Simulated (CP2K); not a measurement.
## HfWC2 under changes of volume

One of the cells (11.386 Å³/atom); the others are scaled copies at fixed shape and fractional positions:

```
W Hf C
1.0
     5.52619    0.00000    0.00000
     4.61345    3.04218    0.00000
     4.61345    1.38417    2.70905
W Hf C
1 1 2
Direct
  0.50000 0.50000 0.50000
  0.00000 0.00000 0.00000
  0.75425 0.75425 0.75425
  0.24575 0.24575 0.24575
```

The cell comes from a database or a generator and needn't be the stable form of this composition.

| Item | Value |
| --- | --- |
| Program | CP2K 2026.2 |
| Functional | PBEsol |
| Potentials or basis | POTENTIAL_UZH W GTH-PBE-q14, Hf GTH-PBE-q12, C GTH-PBE-q4; TZVP-MOLOPT-PBE-GTH basis |
| Density cutoff | 6123 eV |
| k mesh | 10 × 10 × 10 |
| Occupations | fermi-dirac, width 0.05 eV |
| Spin | no spin polarisation |

| volume (Å³/atom) | energy over the lowest point (meV/atom) | pressure (GPa) | largest force (eV/Å) |
| --- | --- | --- | --- |
| 10.703 | 9.42 | 10.4 | 0.071 |
| 10.930 | 0.00 | 3.0 | 0.030 |
| 11.158 | ? | ? | ? |
| 11.386 | 9.88 | -9.5 | 0.042 |
| 11.614 | 27.26 | -14.8 | 0.073 |
| 11.841 | 51.82 | -19.6 | 0.101 |
| 12.069 | 82.81 | -23.9 | 0.126 |

Task: What does the run at 11.158 Å³/atom give?

Result: Energy over the lowest point 0.49 meV/atom; pressure -3.6 GPa; largest force 0.007 eV/Å.

Worked out: A Birch-Murnaghan fit of order 3 (a polynomial in V^(-2/3)) to the other rows has its minimum at 11.03 Å³/atom with B0 = V·E''(V) = 322 GPa and B' = 4.3 at fixed shape and positions, which overstates the stiffness. It gives 0.47 meV/atom at 11.158 Å³/atom, against the run's 0.49, and -dE/dV = -3.6 GPa, against -3.6.

Energies are extrapolated to zero smearing.

Caveats: the potentials were made for another functional, which shifts forces and pressure; the basis of atomic orbitals isn't converged, which shifts pressures, moduli and gaps.

Run times: 7 timed runs behind this (PBEsol single point; inputs of 4 atoms) took 1.9 to 2.6 min of wall time each (median 2.3 min), on 3 MPI ranks of Arm Neoverse V2. Launch command: `OMP_NUM_THREADS=1 mpirun -n 3 cp2k.psmp -i hfwc2_eos.inp -o hfwc2_eos.out`. The hosts were shared with other jobs.
